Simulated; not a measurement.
# KSbO3: energy landscapes, part 3 of 3

This session takes KSbO3 and sets out to get the zone-centre phonons and trace the energy along mode 4.

DFT PBE, scalar-relativistic, plane waves, PAW. Earlier steps stand in the parts before.

## 10. Changing settings: same input

File input.yaml:

```yaml
crystal:
  lattice:
    - [2.7401280861, 1.5820136882, 6.1959639455]
    - [-2.7401280861, 1.5820136882, 6.1959639455]
    - [0.0, -3.1640273762, 6.1959639456]
  atoms:
    - { symbol: K, position: [0.6574777713, 0.6342527219, 0.6257517637] }
    - { symbol: K, position: [0.3791562667, 0.3559312173, 0.3474302591] }
    - { symbol: Sb, position: [0.8314175479, 0.8371418371, 0.8392054752] }
    - { symbol: Sb, position: [0.1595743077, 0.1652985969, 0.167362235] }
    - { symbol: O, position: [0.8315843472, 0.0359435542, 0.445671332] }
    - { symbol: O, position: [0.0320771277, 0.4431338036, 0.8364753971] }
    - { symbol: O, position: [0.4385608784, 0.8363377258, 0.0383376986] }
    - { symbol: O, position: [0.1619860338, 0.9650379672, 0.560760656] }
    - { symbol: O, position: [0.9611715407, 0.5582231276, 0.1668770837] }
    - { symbol: O, position: [0.5536502024, 0.1667394124, 0.9674321116] }
basis:
  ecutwfc: 420
kpoints:
  mp_grid: { grid: [6, 6, 6] }
hamiltonian:
  xc: pbe
scf:
  occupations: { method: gaussian, width: 0.05 }
output:
  forces: true
  eigenvalues: true
  stress: true
```

Started as:

```bash
> dft run input.yaml --threads 2 --pin off --max-ram 5120MiB --backend cpu --events-out ev --progress --plain --runs-dir out
```

The program printed:

```text
Warning: RAYON_NUM_THREADS=2 ignored (pool sized by the plan → 2); use --threads N
Engine: dft, aarch64-unknown-linux-gnu
Pseudopotentials: kind: paw
Pseudopotential: K, paw, valence charge 9, recommended cutoff 420 eV (normal), K.paw
Pseudopotential: Sb, paw, valence charge 15, recommended cutoff 420 eV (normal), Sb.paw
Pseudopotential: O, paw, valence charge 6, recommended cutoff 420 eV (normal), O.paw
Functional definition: PBE
  parameter kappa = 0.804
  parameter beta = 0.06672455060314922
  exchange = pbe_x(kappa = kappa, mu = beta*pi^2/3)
  correlation = pbe_c(beta = beta)
Crystal: 10 atoms, lattice volume = 161.154 Å³
Basis set: ecut = 420 eV, 3153 PW (Γ), exchange–correlation on 96×96×96 points (8 copies of the dense FFT grid, shifted against one another)
Bands: 52, of which v1, the nominal top of the filled ones, is band 42 counted from 1 (41 counted from 0)
Symmetry: 1 space group operations
Space group: P1 (ITA 1), of the structure as read, at distance tolerance 5.4e-5 Å
k-points: 112 of 216 (time reversal used)
Non-local potential: K, projectors of the file, l = 0: 3, l = 1: 2, l = 2: 2
Non-local potential: Sb, projectors of the file, l = 0: 2, l = 1: 2, l = 2: 2, l = 3: 2
Non-local potential: O, projectors of the file, l = 0: 2, l = 1: 2, l = 2: 1
PAW form: soft (Blöchl's): semilocal exchange-correlation on the pseudo side does not see the compensation charge
PAW one-centre angular grid: K, 110 points (default); XC on 64 Gauss nodes
PAW one-centre angular grid: Sb, 590 points (default); XC on 64 Gauss nodes
PAW one-centre angular grid: O, 110 points (default); XC on 64 Gauss nodes
Initial density: superposition of atomic densities (neutral atoms: chi_scale 0, normalization atom), corrected by the library's trained network
Initial wavefunctions: pseudopotential atomic-orbital guess
Functional: x = pbe(κ = 0.804, μ = 0.2195149727645171), c = pbe(β = 0.06672455060314922)
SCF iter   1: F=—  HF=-19450.185638 eV  |F-HF|=—  |Δ(HF+E_count)|=         —  Δρ=1.49e-3  dr2=1.65e-3  ethr=1.77e-3  ⟨swp⟩=7.2  Hψ=26683  notcnv=0  defer=94
preconditioner: auto → Resta (q_TF=auto, 2.448 Å⁻¹)  ε∞=2.7  [insulator: Δε(μ)=2.671 eV  Ē_g=20.414 eV  σ=0.050 eV  W_gap=1.00  n_scr=34 (ndim 8)  ℏωp=26.8 eV  f_vac=0.142  D(μ)=0.00/eV (n_scr^D=0)  ε∞_Penn≈2.7]
SCF iter   2: F=—  HF=-19450.185869 eV  |F-HF|=—  |Δ(HF+E_count)|=   2.32e-4  Δρ=7.04e-4  dr2=3.07e-4  ethr=1.97e-6  ⟨swp⟩=2.1  Hψ=10577  notcnv=0  defer=250
SCF iter   3: F=—  HF=-19450.186446 eV  |F-HF|=—  |Δ(HF+E_count)|=   5.77e-4  Δρ=2.69e-4  dr2=5.81e-5  ethr=3.66e-7  ⟨swp⟩=2.5  Hψ=10073  notcnv=0  defer=144
automatic band count: iteration 3 solves 51 bands in place of 52: the levels show a gap, and the empty bands left out lie too high to hold charge; the band table lists the bands solved (type scf.n_extra_bands for more)
SCF iter   4: F=—  HF=-19450.186673 eV  |F-HF|=—  |Δ(HF+E_count)|=   2.26e-4  Δρ=9.17e-5  dr2=9.84e-6  ethr=6.92e-8  ⟨swp⟩=2.0  Hψ=8819  notcnv=0  defer=144
SCF iter   5: F=—  HF=-19450.186672 eV  |F-HF|=—  |Δ(HF+E_count)|=   5.65e-7  Δρ=3.88e-5  dr2=1.97e-6  ethr=1.17e-8  ⟨swp⟩=2.0  Hψ=7942  notcnv=0  defer=144
SCF iter   6: F=—  HF=-19450.186672 eV  |F-HF|=—  |Δ(HF+E_count)|=   3.10e-7  Δρ=1.90e-5  dr2=5.34e-7  ethr=2.35e-9  ⟨swp⟩=2.0  Hψ=10163  notcnv=0  defer=144
SCF iter   7: F=-19450.186672 eV  HF=-19450.186672 eV  |F-HF|=1.92e-9  |Δ(HF+E_count)|=   7.96e-8  Δρ=5.38e-6  dr2=4.51e-8  ethr=1.19e-10  ⟨swp⟩=9.9  Hψ=29025  notcnv=0
SCF 1 converged in 7 iterations: F = -19450.186672 eV  dr2 = 4.51e-8
SCF converged after 7 iterations
Free energy (F): -19450.186672 eV
Harris-Foulkes:  -19450.186672 eV  (|F-HF|=1.92e-9)
Internal energy: -19450.186672 eV  (E = F + TS)
E sigma→0 (E₀):  -19450.186672 eV
Fermi energy:    6.310780 eV
--- Per-component energies (eV) ---
  E_band       = -649.692944
  E_kinetic    = 1978.689190
  E_local      = -7907.469613  (includes V_loc(G=0)·N_el)
  E_nonlocal   = 1054.001107
  E_hartree    = 3301.402562
  E_xc         = -990.997120
  E_vxc        = -1089.259096  (∫ρ·V_xc dr)
  E_paw        = -11679.070142  (= ΣΔE_a)
  E_vpaw       = -1288.485601  (= ΣTr[D̂ρ^β])
  E_aug_tail   = 0.014525  (compensation charges beyond the density's cutoff)
  E_ewald      = -5206.757182
  E_smearing   = -0.000000  (= −TS)
  E_closure    = -0.000000  (closes the sum)
  Σ components = -19450.186672   (vs F -19450.186672, Δ=0.00e0)
--- Forces (eV/Å), atoms counted from 1 ---
  atom   1  K     -0.14002260    -0.16394775     0.02456454
  atom   2  K     -0.14271310    -0.11868544    -0.02055107
  atom   3  Sb     0.09949356     0.10794844    -0.00081411
  atom   4  Sb     0.11627890     0.10667153     0.00041691
  atom   5  O      0.01844529     0.00851294     0.00410962
  atom   6  O      0.00180358    -0.00746339     0.01909256
  atom   7  O      0.01189615     0.00792482    -0.00106838
  atom   8  O      0.00007952     0.01680752    -0.00908155
  atom   9  O      0.01931061     0.02740914    -0.01067040
  atom  10  O      0.01545464     0.01482400    -0.00599589
  max |Σ_I F_I| component: 2.65e-5 eV/Å
--- Stress (GPa, compression-positive) ---
        0.052314       0.010855      -0.006011
        0.010852       0.045786      -0.077586
       -0.006011      -0.077586       0.116518
  P = ⅓ Tr σ = 0.0715 GPa (0.715 kbar)
--- Band table (eV; the first three rows and the last of 112) ---
  k-point 0: bands = ["-22.9110", "-22.9109", "-22.8660", "-22.8660", "-22.7760", "-22.7482", "-22.7481", "-22.7233", "-22.7232", "-22.7134", "-22.3195", "-22.1851", "-13.2874", "-11.4796", "-11.3859", "-11.3622", "-10.3625", "-10.3601", "-6.0362", "-6.0354", "-5.7352", "-5.6775", "-5.5910", "-5.5897", "-3.6954", "-0.4565", "0.2966", "1.5399", "1.5414", "1.5701", "1.5713", "3.9589", "3.9627", "4.3412", "4.4108", "4.4228", "4.4335", "4.4428", "4.6763", "4.6775", "4.7989", "4.8012", "7.6475", "10.3847", "12.0313", "12.5117", "13.5400", "13.5537", "13.6477", "13.6486", "13.7061"]
  k-point 1: bands = ["-22.9267", "-22.9175", "-22.8571", "-22.8496", "-22.7773", "-22.7571", "-22.7531", "-22.7189", "-22.7160", "-22.7124", "-22.3115", "-22.1928", "-13.2023", "-11.5648", "-11.4592", "-11.3244", "-10.4153", "-10.3520", "-6.0450", "-6.0102", "-5.7560", "-5.6747", "-5.5967", "-5.5787", "-3.4604", "-0.5692", "0.3473", "1.4970", "1.5388", "1.6047", "1.7883", "3.5502", "3.9241", "4.0898", "4.2943", "4.4079", "4.4817", "4.4924", "4.6609", "4.6965", "4.8294", "4.9042", "8.0828", "10.3707", "12.1879", "12.4902", "13.1225", "13.3906", "13.6177", "13.7573", "14.3685"]
  k-point 2: bands = ["-22.9451", "-22.9299", "-22.8383", "-22.8267", "-22.7840", "-22.7739", "-22.7577", "-22.7182", "-22.7063", "-22.7051", "-22.2909", "-22.2130", "-12.9712", "-11.9262", "-11.4906", "-11.1906", "-10.5508", "-10.3428", "-6.0593", "-5.9867", "-5.7943", "-5.6595", "-5.5958", "-5.5577", "-2.8824", "-0.9288", "0.5284", "1.4180", "1.5498", "1.6852", "2.1239", "3.0578", "3.5673", "3.8959", "4.0825", "4.4266", "4.4635", "4.5009", "4.7224", "4.7857", "4.8591", "4.9211", "8.9103", "10.2649", "12.3057", "12.6543", "12.9568", "13.2818", "13.4917", "13.9300", "14.2431"]
  k-point 111: bands = ["-22.9110", "-22.9108", "-22.8660", "-22.8659", "-22.7759", "-22.7482", "-22.7481", "-22.7232", "-22.7231", "-22.7135", "-22.3189", "-22.1853", "-13.3131", "-11.4434", "-11.3841", "-11.3501", "-10.3676", "-10.3661", "-6.0024", "-6.0015", "-5.7464", "-5.7371", "-5.6121", "-5.6116", "-3.6976", "-0.2594", "0.3089", "1.4521", "1.4527", "1.6067", "1.6089", "3.8909", "3.9099", "3.9318", "4.3141", "4.4178", "4.4235", "4.5101", "4.7984", "4.8000", "4.8128", "4.8134", "8.1988", "10.2698", "11.2682", "13.1011", "13.3713", "13.3730", "13.7427", "13.9515", "13.9559"]
```

Run time: 50 s. Hardware: 2 threads of Arm Neoverse V1, shared host; peak memory 0.87 GiB.

```
    run     ending  energy change  pressure (GPa)  gap (eV)  force (eV/Å)  cycles  time
 step 9  converged              0             0.1      2.67          0.22       7  51 s
variant  converged   0.0 meV/atom             0.1      2.67          0.22       7  50 s
```


## 11. At x = -0.060 Å

File input.yaml:

```yaml
crystal:
  lattice:
    - [2.7401280861, 1.5820136882, 6.1959639455]
    - [-2.7401280861, 1.5820136882, 6.1959639455]
    - [0.0, -3.1640273762, 6.1959639456]
  atoms:
    - { symbol: K, position: [0.6269494063, 0.6424327726, 0.648100078] }
    - { symbol: K, position: [0.3486279017, 0.364111268, 0.3697785734] }
    - { symbol: Sb, position: [0.8389243349, 0.8351081421, 0.8337323833] }
    - { symbol: Sb, position: [0.1670810947, 0.1632649019, 0.1618891431] }
    - { symbol: O, position: [0.836942363, 0.0351256197, 0.440311342] }
    - { symbol: O, position: [0.0377032374, 0.4420030276, 0.8336816631] }
    - { symbol: O, position: [0.4450516444, 0.8337734439, 0.0335295234] }
    - { symbol: O, position: [0.1673440496, 0.9642200327, 0.555400666] }
    - { symbol: O, position: [0.9667976504, 0.5570923516, 0.1640833497] }
    - { symbol: O, position: [0.5601409684, 0.1641751305, 0.9626239364] }
basis:
  ecutwfc: 420
kpoints:
  mp_grid: { grid: [6, 6, 6] }
hamiltonian:
  xc: pbe
scf:
  occupations: { method: gaussian, width: 0.05 }
output:
  forces: true
  stress: true
  eigenvalues: true
  write_density: true
  write_potential: true
  elf: true
  volumetric_format: npy
```

Started as:

```bash
> dft run input.yaml --threads 2 --pin off --max-ram 5120MiB --backend cpu --events-out ev --progress --plain --runs-dir out
```

The program printed, cut to the lines that bear on the results:

```text
Warning: RAYON_NUM_THREADS=2 ignored (pool sized by the plan → 2); use --threads N
[...]
Pseudopotentials: kind: paw
Pseudopotential: K, paw, valence charge 9, recommended cutoff 420 eV (normal), K.paw
Pseudopotential: Sb, paw, valence charge 15, recommended cutoff 420 eV (normal), Sb.paw
Pseudopotential: O, paw, valence charge 6, recommended cutoff 420 eV (normal), O.paw
Functional definition: PBE
[...]
Crystal: 10 atoms, lattice volume = 161.154 Å³
[...]
  atom   5  O     -0.00204669    -0.01129677     0.00466862
  atom   6  O     -0.01146198    -0.01342054     0.00315354
  atom   7  O     -0.00908339    -0.00879065     0.00320465
  atom   8  O     -0.01019050    -0.00589817    -0.00111620
[...]
--- Stress (GPa, compression-positive) ---
        0.024135       0.004848      -0.002661
        0.004846       0.021120      -0.034460
       -0.002661      -0.034460       0.055812
  P = ⅓ Tr σ = 0.0337 GPa (0.337 kbar)
--- Band table (eV; the first three rows and the last of 112) ---
[...]
```

Wall time 72 s (2 threads of Arm Neoverse V1, shared host); peak memory 0.87 GiB.

Density in a lattice plane of the grid's cell (edges 6.96 and 6.96 Å, at 0.163 of the third edge), which holds Sb and O.

Ten even steps from '0' (0.01 e/Å³) to '9' (20.11 e/Å³):
```
000000000000133200000000
000000000000012210000000
000000000000000100000000
000000000000000000000000
000000000000000000000000
000000000000000000000000
000000000000000000000000
000000000000000000000000
000000000000000000000000
000000000000000000000000
000000000000000000000000
000000000000000000000000
000000000000000000000000
000000000000000000000000
012310000000000000000000
003772000000000000000000
001597200000000000000000
000145310000000000000000
000001110001110000000000
000000000001232000000000
```
Columns run along the first of these edges and rows up along the second, over one cell in 24 and 20 even steps from the bottom left corner. Atoms in the plane (fractional): Sb at (0.17, 0.16), O at (0.56, 0.96).

ELF in the same plane.

Values, 12 rows by 12 columns:
```
0.04 0.11 0.11 0.13 0.16 0.24 0.74 0.55 0.80 0.51 0.05 0.00
0.00 0.03 0.06 0.05 0.06 0.07 0.24 0.72 0.79 0.56 0.08 0.01
0.03 0.00 0.01 0.02 0.02 0.03 0.03 0.16 0.42 0.33 0.06 0.03
0.30 0.09 0.01 0.07 0.04 0.01 0.02 0.06 0.09 0.11 0.06 0.13
0.61 0.54 0.06 0.22 0.55 0.24 0.03 0.30 0.42 0.20 0.07 0.24
0.50 0.71 0.41 0.06 0.62 0.76 0.23 0.23 0.79 0.73 0.28 0.10
0.20 0.48 0.53 0.13 0.20 0.73 0.68 0.07 0.69 0.86 0.75 0.25
0.23 0.22 0.27 0.16 0.02 0.22 0.57 0.25 0.13 0.78 0.80 0.56
0.24 0.04 0.13 0.18 0.07 0.04 0.05 0.13 0.02 0.23 0.56 0.51
0.19 0.10 0.00 0.13 0.25 0.49 0.41 0.07 0.01 0.01 0.08 0.12
0.07 0.20 0.09 0.03 0.25 0.74 0.83 0.76 0.24 0.01 0.01 0.02
0.07 0.13 0.18 0.24 0.24 0.62 0.59 0.75 0.76 0.22 0.00 0.01
```
Columns run along the first of these edges and rows up along the second, over one cell in 12 and 12 even steps from the bottom left corner. Atoms in the plane (fractional): Sb at (0.17, 0.16), O at (0.56, 0.96).

Both are smooth fields of the valence electrons: close to the nuclei they are not physical.

The highest ELF values outside the cores: 0.88 in the shell around O, 0.6 Å from O; 0.87 beside O, off the lines to its neighbours, 0.6 Å from O; 0.80 on the O–Sb line, 0.7 Å from O.

## 12. Results of the scan

All points in order; energies are free energies above the reference cell:

```
 x (Å)  ΔE (meV/cell)  force along the mode (eV/Å)  pressure (GPa)  gap on the mesh (eV)
-0.120           39.5                        0.662             0.1                  2.67
-0.060            9.8                        0.328             0.0                  2.68
 0.000            0.0                        0.000             0.0                  2.68
 0.090           22.2                       -0.494             0.1                  2.67
```

## 13. Outcome

This closing draws on all 3 parts.

```
                                                               quantity                    value
                                                                  modes    30 from 0 to 612 cm⁻¹
                   harmonic wavenumber of the mode (freezing in a mode)                 124 cm⁻¹
the same from the force at an amplitude of 0.060 Å (freezing in a mode)                 124 cm⁻¹
                 step 3, run with dr2_threshold 0.0001 (against step 2)  converged, 6 SCF cycles
                            step 8, run with xc_grid 3 (against step 7)             0.0 meV/atom
                          step 10, run with same input (against step 9)             0.0 meV/atom
```

Normal modes: the cell is stable against its own zone-centre modes, which says nothing of other wave vectors. Freezing in a mode: the force at the smallest amplitude gives 124 cm⁻¹ against 124 cm⁻¹ from the phonon run, so the curve is close to a parabola there. No sampled point lies below the undisturbed cell. The gap on the mesh stays between 2.67 and 2.68 eV. Spin-orbit coupling is left out, which matters for the bands of Sb.
